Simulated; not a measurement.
# SiP2O7: field gradients as cell or settings change, part 3 of 4

Aim: follow the field gradients at the nuclei of SiP2O7 through further changes. The cell is an entry of the Crystallography Open Database (COD). Its positions were relaxed in an earlier run. Planned: z stretched by -2 %, ions relaxed; z stretched by -1 %, ions relaxed; z stretched by +1 %, ions relaxed; z stretched by +2 %, ions relaxed.

DFT, PBE, plane-wave PAW, default files, scalar-relativistic.

## 4. Z stretched by +1 %, ions relaxed

input.yaml, as its differences from that of step 3:

```diff
@@ -4,3 +4,3 @@
     - [-2.3579, 4.0840025992, 0.0]
-    - [0.0, 0.0, 11.79783]
+    - [0.0, 0.0, 12.03617]
   atoms:
```

On the command line:

```bash
$ dft run input.yaml --threads 4 --pin off --max-ram 8192MiB --backend cpu --events-out ev --progress --plain --runs-dir out
```

Output:

```text
Warning: the atoms were moved onto the symmetric positions of the space group found under crystal.symmetry.tolerance 1.0e-5 (fractional; no operation is sought that the atoms, as they stand in a round, miss by more than twice it, and no atom is moved by as much as it), and the run uses the moved positions. Before a round's move an operation carried an atom to 4.65e-5 Å from where it should land, the largest such distance. Atom 16 (counting from 0) moved farthest, by 2.32e-5 Å; the longest move in fractions of the cell, of whichever atom, is 0.67 of the tolerance, in 1 round. To run the atoms as typed, lower crystal.symmetry.tolerance until the operations that they miss are no longer found, or set crystal.symmetry.detect: false (a key that needs symmetry detection or time reversal refuses this as the deck is read). The positions used, in the order of the run's atom list: position: [0.0, 0.0, 0.010399999999999972]; position: [0.0, 0.0, 0.5104]; position: [0.6666666666666667, 0.3333333333333333, 0.3911772759]; position: [0.3333333333333333, 0.6666666666666667, 0.8911772759]; position: [0.6666666666666667, 0.3333333333333333, 0.1296227241]; position: [0.3333333333333333, 0.6666666666666667, 0.6296227241]; position: [0.9450113563166667, 0.2734587914833333, 0.09716697904999998]; position: [0.6715525648333334, 0.9450113563166667, 0.5971669790499999]; position: [0.7265412085166667, 0.6715525648333334, 0.09716697904999998]; position: [0.05498864368333333, 0.7265412085166667, 0.5971669790499999]; position: [0.32844743516666663, 0.05498864368333333, 0.09716697904999998]; position: [0.2734587914833333, 0.32844743516666663, 0.5971669790499999]; position: [0.6666666666666667, 0.3333333333333333, 0.2604]; position: [0.3333333333333333, 0.6666666666666667, 0.7604]; position: [0.9450113563166667, 0.2734587914833333, 0.42363302095000005]; position: [0.6715525648333334, 0.9450113563166667, 0.92363302095]; position: [0.7265412085166667, 0.6715525648333334, 0.42363302095000005]; position: [0.05498864368333333, 0.7265412085166667, 0.92363302095]; position: [0.32844743516666663, 0.05498864368333333, 0.42363302095000005]; position: [0.2734587914833333, 0.32844743516666663, 0.92363302095]; The lattice was moved too: crystal.lattice keeps the space group found at crystal.symmetry.tolerance 1.0e-5 only nearly: the operation that it misses by the most changes a squared length by the fraction 1.41e-11. The run uses the lattice that is a stretch of the typed one, with no rotation, onto the one that keeps every operation to a double's rounding (on a very oblique basis the stretch itself rounds by more); the deck's lattice vector that moved farthest moved by 1.93e-11 Å. To run the lattice as typed, set crystal.symmetry.detect: false, as for the atoms. crystal.lattice made exact, in Å and degrees: [[4.715800000019251, 0.0, 0.0], [-2.3579000000096255, 4.084002599183328, 0.0], [0.0, 0.0, 12.03617]]. Pasted over the deck's crystal.lattice, beside positions in fractional coordinates, it runs the same cell (given as lengths and angles, that cell in the form's own orientation, a rigid turn of the misfit's size from the one run here, for which a checkpoint.post_process_only pass over this run's state can be refused: where this run relaxes nothing, give such a pass this deck's own crystal.lattice, as typed; behind a relaxation, as crystal.lattice, the state's own cell, identity.cell in its checkpoint.json), and a matrix so pasted ends this notice, except on a very skew basis of the lattice, where the rounding of the pasted numbers themselves can read as a misfit: the cell is then moved again, and that move is told again. The lattice as run is in this notice's lattice.as_run_ang field (Run.prep()["deck_notices"] in Python, the deck_notice line of an events file, deck_notices of dft run --dry-run=json, or deck_notices in record.json in the deck's checkpoint.write directory).
Warning: output.stress: scf.convergence.dr2_threshold = 1e-7 eV (the SCF's general default) is looser than the 2e-9 eV advised for a printed stress (1e-10 eV for each atom of the cell: 20). What an SCF threshold leaves in a stress goes as its square root, and in the free energy as the threshold itself, and one threshold admits the most on a small cell: of the crystals measured, under no hybrid functional and no lock of the moments, on runs that ended without the residual-converged pass, on stresses that held no estimate of that error, the worst erred by over 100 MPa in a component at 1e-7 eV an atom and by under 5 at 1e-10. Every solve of this run answers to scf.convergence.dr2_threshold, and the tensor of one is reported: a single SCF on the reported geometry and on this run's grids (its basis.xc_grid and basis.ecutrho_ratio typed), with scf.convergence.dr2_threshold at 2e-9 eV or tighter, prints it and tightens no other solve. Else set scf.convergence.dr2_threshold to 2e-9 eV or tighter. The threshold is an SCF's pass mark: one that does not reach it within its budget of iterations ends unconverged, or closes short of it on a stop that the run arms, and scf.convergence.dr2_threshold's page says what that costs each kind of run
Warning: RAYON_NUM_THREADS=4 ignored (pool sized by the plan → 4); use --threads N
Engine: dft, x86_64-unknown-linux-gnu
Pseudopotentials: kind: paw
Pseudopotential: Si, paw, valence charge 4, recommended cutoff 420 eV (normal), Si.paw
Pseudopotential: P, paw, valence charge 5, recommended cutoff 420 eV (normal), P.paw
Pseudopotential: O, paw, valence charge 6, recommended cutoff 420 eV (normal), O.paw
Functional definition: PBE
  parameter kappa = 0.804
  parameter beta = 0.06672455060314922
  exchange = pbe_x(kappa = kappa, mu = beta*pi^2/3)
  correlation = pbe_c(beta = beta)
Crystal: 20 atoms, lattice volume = 231.809 Å³
Basis set: ecut = 420 eV, 4535 PW (Γ), exchange–correlation on 64×64×162 points (8 copies of the dense FFT grid, shifted against one another)
Bands: 76, of which v1, the nominal top of the filled ones, is band 56 counted from 1 (55 counted from 0)
Symmetry: 12 space group operations
Space group: P63/m (ITA 176), of the structure as read, at distance tolerance 6.1e-5 Å
k-points: 16 of 72
Non-local potential: Si, projectors of the file, l = 0: 2, l = 1: 2, l = 2: 2
Non-local potential: P, projectors of the file, l = 0: 2, l = 1: 2, l = 2: 2
Non-local potential: O, projectors of the file, l = 0: 2, l = 1: 2, l = 2: 1
PAW form: soft (Blöchl's): semilocal exchange-correlation on the pseudo side does not see the compensation charge
PAW one-centre angular grid: Si, 110 points (default); XC on 64 Gauss nodes
PAW one-centre angular grid: P, 110 points (default); XC on 64 Gauss nodes
PAW one-centre angular grid: O, 110 points (default); XC on 64 Gauss nodes
Initial density: superposition of atomic densities (neutral atoms: chi_scale 0, normalization atom), corrected by the library's trained network
Initial wavefunctions: pseudopotential atomic-orbital guess
Functional: x = pbe(κ = 0.804, μ = 0.2195149727645171), c = pbe(β = 0.06672455060314922)
SCF iter   1: F=—  HF=-12249.159766 eV  |F-HF|=—  |Δ(HF+E_count)|=         —  Δρ=2.53e-3  dr2=5.13e-3  ethr=1.77e-3  ⟨swp⟩=7.6  Hψ=6504  notcnv=0  defer=107
preconditioner: auto → Resta (q_TF=auto, 2.417 Å⁻¹)  ε∞=3.2  [insulator: Δε(μ)=6.071 eV  Ē_g=17.361 eV  σ=0.020 eV  W_gap=1.00  n_scr=50 (ndim 8)  ℏωp=25.8 eV  f_vac=0.174  D(μ)=0.00/eV (n_scr^D=0)  ε∞_Penn≈3.2]
SCF iter   2: F=—  HF=-12249.162242 eV  |F-HF|=—  |Δ(HF+E_count)|=   2.48e-3  Δρ=1.19e-3  dr2=1.07e-3  ethr=4.58e-6  ⟨swp⟩=3.3  Hψ=2729  notcnv=0  defer=228
SCF iter   3: F=—  HF=-12249.163588 eV  |F-HF|=—  |Δ(HF+E_count)|=   1.35e-3  Δρ=4.07e-4  dr2=1.74e-4  ethr=9.52e-7  ⟨swp⟩=2.1  Hψ=1784  notcnv=0  defer=228
SCF iter   4: F=—  HF=-12249.163720 eV  |F-HF|=—  |Δ(HF+E_count)|=   1.32e-4  Δρ=8.10e-5  dr2=1.14e-5  ethr=1.56e-7  ⟨swp⟩=2.1  Hψ=1885  notcnv=0  defer=228
iter 5 did not close the SCF: its close was put off for the readings that it lacked (scf_convergence_deferred on its scf_iter line)
SCF iter   5: F=-12249.163729 eV  HF=-12249.163728 eV  |F-HF|=1.01e-6  |Δ(HF+E_count)|=   7.46e-6  Δρ=3.08e-5  dr2=1.94e-6  ethr=1.02e-8  ⟨swp⟩=2.4  Hψ=1705  notcnv=0  defer=228
SCF iter   6: F=-12249.163729 eV  HF=-12249.163729 eV  |F-HF|=5.76e-8  |Δ(HF+E_count)|=   1.33e-6  Δρ=1.04e-5  dr2=2.47e-7  ethr=1.74e-9  ⟨swp⟩=2.9  Hψ=4168  notcnv=0
SCF 1 converged in 6 iterations: F = -12249.163729 eV  dr2 = 2.47e-7
relax step   1: F+E_penalty+E_count = -12249.16372891 eV  Δ(F+E_penalty+E_count) = +0.000e0 eV  max|allowed force component| = 4.073e-1 eV/Å  Δτ_max = 0.0000 Å  (6 SCF iters, dr2 threshold 1.00e-5 eV, accepted)
Initial density: handed on by an earlier stage of this run
Initial wavefunctions: those handed on with the density
iter 1 solved again at ethr=2.72e-7 eV; its pass at ethr=3.10e-3 eV (dr2=3.05e-4 eV) is discarded
SCF iter   1: F=—  HF=-12249.167483 eV  |F-HF|=—  |Δ(HF+E_count)|=         —  Δρ=3.77e-4  dr2=2.87e-4  ethr=2.72e-7  ⟨swp⟩=3.1  Hψ=4241  notcnv=0  defer=233
preconditioner: auto → Resta (q_TF=auto, 2.417 Å⁻¹)  ε∞=3.2  [insulator: Δε(μ)=6.077 eV  Ē_g=17.371 eV  σ=0.020 eV  W_gap=1.00  n_scr=50 (ndim 8)  ℏωp=25.8 eV  f_vac=0.175  D(μ)=0.00/eV (n_scr^D=0)  ε∞_Penn≈3.2]
SCF iter   2: F=—  HF=-12249.167377 eV  |F-HF|=—  |Δ(HF+E_count)|=   1.06e-4  Δρ=2.06e-4  dr2=8.65e-5  ethr=2.57e-7  ⟨swp⟩=2.6  Hψ=1531  notcnv=0  defer=233
SCF iter   3: F=—  HF=-12249.167356 eV  |F-HF|=—  |Δ(HF+E_count)|=   2.07e-5  Δρ=8.43e-5  dr2=1.54e-5  ethr=7.73e-8  ⟨swp⟩=2.0  Hψ=1628  notcnv=0  defer=233
SCF iter   4: F=-12249.167353 eV  HF=-12249.167353 eV  |F-HF|=9.61e-8  |Δ(HF+E_count)|=   3.71e-6  Δρ=1.92e-5  dr2=7.98e-7  ethr=9.26e-9  ⟨swp⟩=5.3  Hψ=4036  notcnv=0
SCF 2 converged in 4 iterations: F = -12249.167353 eV  dr2 = 7.98e-7
relax step   2: F+E_penalty+E_count = -12249.16735263 eV  Δ(F+E_penalty+E_count) = -3.624e-3 eV  max|allowed force component| = 2.602e-1 eV/Å  Δτ_max = 0.0024 Å  (4 SCF iters, dr2 threshold 1.04e-5 eV, accepted)
SCF iter   1: F=—  HF=-12249.170869 eV  |F-HF|=—  |Δ(HF+E_count)|=         —  Δρ=9.34e-4  dr2=1.77e-3  ethr=1.65e-5  ⟨swp⟩=3.7  Hψ=2649  notcnv=0  defer=233
preconditioner: auto → Resta (q_TF=auto, 2.417 Å⁻¹)  ε∞=3.2  [insulator: Δε(μ)=6.093 eV  Ē_g=17.394 eV  σ=0.020 eV  W_gap=1.00  n_scr=50 (ndim 8)  ℏωp=25.8 eV  f_vac=0.176  D(μ)=0.00/eV (n_scr^D=0)  ε∞_Penn≈3.2]
SCF iter   2: F=—  HF=-12249.170734 eV  |F-HF|=—  |Δ(HF+E_count)|=   1.34e-4  Δρ=4.76e-4  dr2=4.49e-4  ethr=1.58e-6  ⟨swp⟩=2.3  Hψ=1790  notcnv=0  defer=233
SCF iter   3: F=—  HF=-12249.170614 eV  |F-HF|=—  |Δ(HF+E_count)|=   1.20e-4  Δρ=1.86e-4  dr2=8.33e-5  ethr=4.01e-7  ⟨swp⟩=2.0  Hψ=1635  notcnv=0  defer=233
SCF iter   4: F=—  HF=-12249.170594 eV  |F-HF|=—  |Δ(HF+E_count)|=   2.05e-5  Δρ=4.69e-5  dr2=5.22e-6  ethr=7.43e-8  ⟨swp⟩=2.3  Hψ=1898  notcnv=0  defer=233
SCF iter   5: F=-12249.170593 eV  HF=-12249.170594 eV  |F-HF|=6.74e-7  |Δ(HF+E_count)|=   2.99e-7  Δρ=2.53e-5  dr2=1.01e-6  ethr=3.78e-9  ⟨swp⟩=5.2  Hψ=4017  notcnv=0
SCF 3 converged in 5 iterations: F = -12249.170593 eV  dr2 = 1.01e-6
relax step   3: F+E_penalty+E_count = -12249.17059326 eV  Δ(F+E_penalty+E_count) = -3.241e-3 eV  max|allowed force component| = 8.352e-3 eV/Å  Δτ_max = 0.0042 Å  (5 SCF iters, dr2 threshold 4.23e-6 eV, accepted)
iter 1 solved again at ethr=8.97e-10 eV; its pass at ethr=3.10e-3 eV (dr2=1.01e-6 eV) is discarded
SCF iter   1: F=—  HF=-12249.170633 eV  |F-HF|=—  |Δ(HF+E_count)|=         —  Δρ=2.53e-5  dr2=1.00e-6  ethr=8.97e-10  ⟨swp⟩=1.8  Hψ=2972  notcnv=0  defer=233
preconditioner: auto → Resta (q_TF=auto, 2.417 Å⁻¹)  ε∞=3.2  [insulator: Δε(μ)=6.089 eV  Ē_g=17.389 eV  σ=0.020 eV  W_gap=1.00  n_scr=50 (ndim 8)  ℏωp=25.8 eV  f_vac=0.176  D(μ)=0.00/eV (n_scr^D=0)  ε∞_Penn≈3.2]
SCF iter   2: F=—  HF=-12249.170594 eV  |F-HF|=—  |Δ(HF+E_count)|=   3.92e-5  Δρ=5.89e-6  dr2=1.20e-7  ethr=8.93e-10  ⟨swp⟩=2.0  Hψ=1911  notcnv=0  defer=233
SCF iter   3: F=-12249.170594 eV  HF=-12249.170594 eV  |F-HF|=1.97e-9  |Δ(HF+E_count)|=   7.96e-9  Δρ=3.60e-6  dr2=5.34e-8  ethr=8.93e-11  ⟨swp⟩=4.7  Hψ=3507  notcnv=0
SCF 4 converged in 3 iterations: F = -12249.170594 eV  dr2 = 5.34e-8
relax step   4: F+E_penalty+E_count = -12249.17059373 eV  Δ(F+E_penalty+E_count) = -4.681e-7 eV  max|allowed force component| = 8.390e-3 eV/Å  Δτ_max = 0.0000 Å  (3 SCF iters, accepted)
NSCF: frozen V_eff on 16 k-points
the band table was solved once a step of the walk had ended and its energy, with any forces and stress, was formed, with the checks that follow a solve (7267 applications of the Hamiltonian). They found nothing against the state; the energy, forces and stress were not computed again (output.eigenvalues in the input reference)
SCF converged after 3 iterations
Free energy (F): -12249.170594 eV
Harris-Foulkes:  -12249.170594 eV  (|F-HF|=1.97e-9)
Internal energy: -12249.170594 eV  (E = F + TS)
E sigma→0 (E₀):  -12249.170594 eV
Fermi energy:    6.614823 eV
--- Per-component energies (eV) ---
[... 14 lines left out ...]
--- Forces (eV/Å), atoms counted from 1 ---
  atom   1  Si    -0.00000000    -0.00000000     0.00000000
  atom   2  Si    -0.00000000     0.00000000     0.00000000
  atom   3  P     -0.00000000    -0.00000000     0.00839012
  atom   4  P      0.00000000     0.00000000     0.00839012
  atom   5  P     -0.00000000    -0.00000000    -0.00839012
  atom   6  P      0.00000000     0.00000000    -0.00839012
  atom   7  O      0.00415949    -0.00686795    -0.00483914
  atom   8  O      0.00802756     0.00016825    -0.00483914
  atom   9  O      0.00386807     0.00703620    -0.00483914
  atom  10  O     -0.00415949     0.00686795    -0.00483914
  atom  11  O     -0.00802756    -0.00016825    -0.00483914
  atom  12  O     -0.00386807    -0.00703620    -0.00483914
  atom  13  O     -0.00000000    -0.00000000    -0.00000000
  atom  14  O      0.00000000     0.00000000     0.00000000
  atom  15  O      0.00415949    -0.00686795     0.00483914
  atom  16  O      0.00802756     0.00016825     0.00483914
  atom  17  O      0.00386807     0.00703620     0.00483914
  atom  18  O     -0.00415949     0.00686795     0.00483914
  atom  19  O     -0.00802756    -0.00016825     0.00483914
  atom  20  O     -0.00386807    -0.00703620     0.00483914
  max |Σ_I F_I| component: 6.85e-17 eV/Å
--- Stress (GPa, compression-positive) ---
        2.935291      -0.000009       0.000000
        0.000009       2.935291       0.000000
        0.000000       0.000000       4.414090
  P = ⅓ Tr σ = 3.4282 GPa (34.282 kbar)
--- PAW observables at the nuclei: V_zz in 10²¹ V/m², potentials from the cell's mean, atoms counted from 1 ---
  atom   1  Si V_zz =    +0.142208   η = 0.0000   by run symmetry: allowed
            electrostatic potential = -1353.747942 V   contact ρ = 12798.319654 e/Å³
  atom   2  Si V_zz =    +0.142208   η = 0.0000   by run symmetry: allowed
            electrostatic potential = -1353.747942 V   contact ρ = 12798.319654 e/Å³
  atom   3  P  V_zz =    +4.164630   η = 0.0000   by run symmetry: allowed
            electrostatic potential = -1487.641701 V   contact ρ = 16006.146742 e/Å³
  atom   4  P  V_zz =    +4.164630   η = 0.0000   by run symmetry: allowed
            electrostatic potential = -1487.641701 V   contact ρ = 16006.146742 e/Å³
  atom   5  P  V_zz =    +4.164630   η = 0.0000   by run symmetry: allowed
            electrostatic potential = -1487.641701 V   contact ρ = 16006.146742 e/Å³
  atom   6  P  V_zz =    +4.164630   η = 0.0000   by run symmetry: allowed
            electrostatic potential = -1487.641701 V   contact ρ = 16006.146742 e/Å³
  atom   7  O  V_zz =   +12.217405   η = 0.2940   by run symmetry: allowed   C_q = -7.5567 MHz
            electrostatic potential = -619.898010 V   contact ρ = 2154.903572 e/Å³
  atom   8  O  V_zz =   +12.217405   η = 0.2940   by run symmetry: allowed   C_q = -7.5567 MHz
            electrostatic potential = -619.898010 V   contact ρ = 2154.903572 e/Å³
  atom   9  O  V_zz =   +12.217405   η = 0.2940   by run symmetry: allowed   C_q = -7.5567 MHz
            electrostatic potential = -619.898010 V   contact ρ = 2154.903572 e/Å³
  atom  10  O  V_zz =   +12.217405   η = 0.2940   by run symmetry: allowed   C_q = -7.5567 MHz
            electrostatic potential = -619.898010 V   contact ρ = 2154.903572 e/Å³
  atom  11  O  V_zz =   +12.217405   η = 0.2940   by run symmetry: allowed   C_q = -7.5567 MHz
            electrostatic potential = -619.898010 V   contact ρ = 2154.903572 e/Å³
  atom  12  O  V_zz =   +12.217405   η = 0.2940   by run symmetry: allowed   C_q = -7.5567 MHz
            electrostatic potential = -619.898010 V   contact ρ = 2154.903572 e/Å³
  atom  13  O  V_zz =   +16.159991   η = 0.0000   by run symmetry: allowed   C_q = -9.9953 MHz
            electrostatic potential = -618.764686 V   contact ρ = 2152.099554 e/Å³
  atom  14  O  V_zz =   +16.159991   η = 0.0000   by run symmetry: allowed   C_q = -9.9953 MHz
            electrostatic potential = -618.764686 V   contact ρ = 2152.099554 e/Å³
  atom  15  O  V_zz =   +12.217405   η = 0.2940   by run symmetry: allowed   C_q = -7.5567 MHz
            electrostatic potential = -619.898010 V   contact ρ = 2154.903572 e/Å³
  atom  16  O  V_zz =   +12.217405   η = 0.2940   by run symmetry: allowed   C_q = -7.5567 MHz
            electrostatic potential = -619.898010 V   contact ρ = 2154.903572 e/Å³
  atom  17  O  V_zz =   +12.217405   η = 0.2940   by run symmetry: allowed   C_q = -7.5567 MHz
            electrostatic potential = -619.898010 V   contact ρ = 2154.903572 e/Å³
  atom  18  O  V_zz =   +12.217405   η = 0.2940   by run symmetry: allowed   C_q = -7.5567 MHz
            electrostatic potential = -619.898010 V   contact ρ = 2154.903572 e/Å³
  atom  19  O  V_zz =   +12.217405   η = 0.2940   by run symmetry: allowed   C_q = -7.5567 MHz
            electrostatic potential = -619.898010 V   contact ρ = 2154.903572 e/Å³
  atom  20  O  V_zz =   +12.217405   η = 0.2940   by run symmetry: allowed   C_q = -7.5567 MHz
            electrostatic potential = -619.898010 V   contact ρ = 2154.903572 e/Å³
--- Band table (eV; the first three rows and the last of 16) ---
[... 4 lines left out ...]
--- Relaxed structure (4 steps of the walk, 4 accepted, 0 SCFs on fresh bases) ---
  F+E_penalty+E_count = -12249.17059373 eV   max|allowed force component| = 8.390e-3 eV/Å
  atoms:
    - { symbol: Si, position: [2.391300593248476e-21, 1.3978938371967733e-20, 0.010399999999999972] }
    - { symbol: Si, position: [2.3913005932484805e-21, 1.3978938371967745e-20, 0.5104] }
    - { symbol: P, position: [0.6666666666666667, 0.3333333333333333, 0.3906295122019257] }
    - { symbol: P, position: [0.3333333333333333, 0.6666666666666667, 0.8906295122019258] }
    - { symbol: P, position: [0.6666666666666667, 0.3333333333333333, 0.13017048779807425] }
    - { symbol: P, position: [0.3333333333333333, 0.6666666666666667, 0.6301704877980743] }
    - { symbol: O, position: [0.9438835259234819, 0.27251670823943147, 0.09703745384057495] }
    - { symbol: O, position: [0.6713668176840503, 0.9438835259234818, 0.5970374538405748] }
    - { symbol: O, position: [0.7274832917605685, 0.6713668176840503, 0.09703745384057495] }
    - { symbol: O, position: [0.05611647407651804, 0.7274832917605684, 0.5970374538405748] }
    - { symbol: O, position: [0.3286331823159496, 0.05611647407651809, 0.09703745384057495] }
    - { symbol: O, position: [0.2725167082394315, 0.32863318231594957, 0.5970374538405748] }
    - { symbol: O, position: [0.6666666666666667, 0.3333333333333333, 0.2604] }
    - { symbol: O, position: [0.3333333333333333, 0.6666666666666667, 0.7604] }
    - { symbol: O, position: [0.9438835259234819, 0.27251670823943147, 0.4237625461594251] }
    - { symbol: O, position: [0.6713668176840503, 0.9438835259234818, 0.923762546159425] }
    - { symbol: O, position: [0.7274832917605685, 0.6713668176840503, 0.4237625461594251] }
    - { symbol: O, position: [0.05611647407651804, 0.7274832917605684, 0.923762546159425] }
    - { symbol: O, position: [0.3286331823159496, 0.05611647407651809, 0.4237625461594251] }
    - { symbol: O, position: [0.2725167082394315, 0.32863318231594957, 0.923762546159425] }
--- Löwdin populations: 20 sites ---
  site symbol       q [e]
[... 20 lines left out ...]
  spilling = 0.016909 (of n_electrons = 112.000000)
```

It took 19 s on 4 threads of Intel Xeon Platinum 8259CL at 2.50GHz (Skylake/Cascade Lake), shared host; peak memory 0.9 GiB.

The steps of the relaxation:

| step | energy change (eV) | largest force component (eV/Å) |
| --- | --- | --- |
| 1 | 0.0000 | 0.407 |
| 2 | -0.0036 | 0.260 |
| 3 | -0.0069 | 0.008 |
| 4 | -0.0069 | 0.008 |

Largest displacement: 0.007 Å (atom 3 and its like, P); mean 0.004 Å.

State: gap on the mesh 6.09 eV, largest force 0.009 eV/Å, pressure 3.4 GPa.

Beside the values of step 2 (V_zz in 10²¹ V/m²):

| site | atoms | V_zz, step 2 | V_zz, step 4 | η, step 2 | η, step 4 |
| --- | --- | --- | --- | --- | --- |
| Si | 1, 2 | 0.41 | 0.14 | 0.00 | 0.00 |
| P | 3, 4, 5, … | 4.02 | 4.16 | 0.00 | 0.00 |
| O7 | 7, 8, 9, … | 11.91 | 12.22 | 0.33 | 0.29 |
| O13 | 13, 14 | 15.44 | 16.16 | 0.00 | 0.00 |

The sizes of the gradients above 0.15 moved by 4 % in the median, 65 % at the site that moves most (small gradients counted from 0.15; Si, 0.41 to 0.14).

(Continued in part 4 of 4.)
